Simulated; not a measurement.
# SnSe (Fm-3m): scan of the energy under strain

What does a strain cost in SnSe (Fm-3m)? The task is a scan of the energy under strain, for SnSe (Fm-3m).

Computed with an electronic-structure code, driven from Python. Level of theory: DFT LDA, plane waves, PAW.

## 1. The system

The structure is cubic, space group Fm-3m (No. 225). Conventional cell: a = 6.020 Å, b = 6.020 Å, c = 6.020 Å, α = 90.00°, β = 90.00°, γ = 90.00°. Sn (site symmetry m-3m) has 6 Se at 3.01 Å as nearest neighbours. Around Se (site symmetry m-3m) lie 6 Sn at 3.01 Å.

The script holds or builds the structure itself.

## 2. The code

The input, strain.py:

```python
'''Energy of SnSe under uniaxial strain, ions carried with the cell.'''

import dft as az
import numpy as np

vectors0 = np.array([
    [0.0, 3.01, 3.01],
    [3.01, 0.0, 3.01],
    [3.01, 3.01, 0.0],
])
sites = [
    ('Sn', (0.0, 0.0, 0.0)),
    ('Se', (0.5, 0.5, 0.5)),
]


def build(cell):
    crystal = az.Crystal(lattice=az.Lattice.of(cell))
    for symbol, position in sites:
        crystal = crystal.atom(symbol, position)
    return crystal


def main() -> None:
    # clamped ions: the fractional positions stay as typed
    values = np.linspace(-0.02, 0.02, 7)
    energies = []
    for d in values:
        strain = np.diag([0, 0, d])
        cell = vectors0 @ (np.eye(3) + strain)
        model = build(cell).calculation()
        model = model.functional('LDA').pseudopotentials('paw')
        model = model.occupations('gaussian', width=0.02)
        model = model.basis(520).kpoints(6, 6, 6)
        report = model.run().report
        energies.append(report['free_energy_ev'] / len(sites))
        print(f'd = {d:+.4f}  F = {energies[-1]:.5f} eV/atom')
    energies = np.array(energies)

    for value, e in zip(values, energies):
        print(f'strain {value:7.3f}   E - Emin = {1000 * (e - energies.min()):9.3f} meV/atom')
    np.savetxt('strain.csv', np.column_stack([values, energies]), fmt='%.6f', delimiter=',', header='strain,energy_eV_per_atom')
    curvature = 2 * np.polyfit(values, energies, 3)[1]
    volume = abs(np.linalg.det(vectors0)) / len(sites)
    print(f'd2E/dd2 over the volume: {curvature / volume * 160.21766:.1f} GPa')


if __name__ == '__main__':
    main()
```

## 3. Running it

Started as:

```sh
$ python strain.py
```

Output:

```text
d = -0.0200  F = -5631.82889 eV/atom
d = -0.0133  F = -5631.82717 eV/atom
d = -0.0067  F = -5631.82441 eV/atom
d = +0.0000  F = -5631.82068 eV/atom
d = +0.0067  F = -5631.81609 eV/atom
d = +0.0133  F = -5631.81069 eV/atom
d = +0.0200  F = -5631.80458 eV/atom
strain  -0.020   E - Emin =     0.000 meV/atom
strain  -0.013   E - Emin =     1.722 meV/atom
strain  -0.007   E - Emin =     4.488 meV/atom
strain   0.000   E - Emin =     8.210 meV/atom
strain   0.007   E - Emin =    12.807 meV/atom
strain   0.013   E - Emin =    18.200 meV/atom
strain   0.020   E - Emin =    24.318 meV/atom
d2E/dd2 over the volume: 116.0 GPa
```

It took 12 s on 1 thread of Arm Neoverse V2, shared host; peak memory 0.4 GiB.

File strain.csv afterwards:

```csv
# strain,energy_eV_per_atom
-0.020000,-5631.828894
-0.013333,-5631.827172
-0.006667,-5631.824406
0.000000,-5631.820684
0.006667,-5631.816087
0.013333,-5631.810694
0.020000,-5631.804576
```

## 4. Run by run

From the records of these 7 runs:

| run | strain | energy from run 1 (meV/atom) | SCF cycles | CPU time (s) |
| --- | --- | --- | --- | --- |
| 1 | -0.020 | 0.00 | 6 | 1.8 |
| 2 | -0.013 | 1.72 | 6 | 1.6 |
| 3 | -0.007 | 4.49 | 6 | 1.6 |
| 4 | 0.000 | 8.21 | 6 | 0.99 |
| 5 | 0.007 | 12.81 | 6 | 1.8 |
| 6 | 0.013 | 18.20 | 6 | 1.8 |
| 7 | 0.020 | 24.32 | 6 | 1.6 |

## 5. What came out

| quantity | value |
| --- | --- |
| curvature under the strain | 116.0 GPa |
| runs compared | 7 |
| range of energy | 24.32 meV/atom |
| lowest point, strain | -0.020 |

In words: Against the unstrained cell the energy per atom changes by -8.21 meV at one end of the scan and +16.11 meV at the other, and its second derivative over the volume is 116.0 GPa. The lowest row is an end of the scan, as the cell stands under stress. Reading the output:
- The curvature belongs to this strain pattern and to the cell's stress; it equals a single elastic constant only for simple patterns.
- The ions keep their fractional positions (clamped ions).
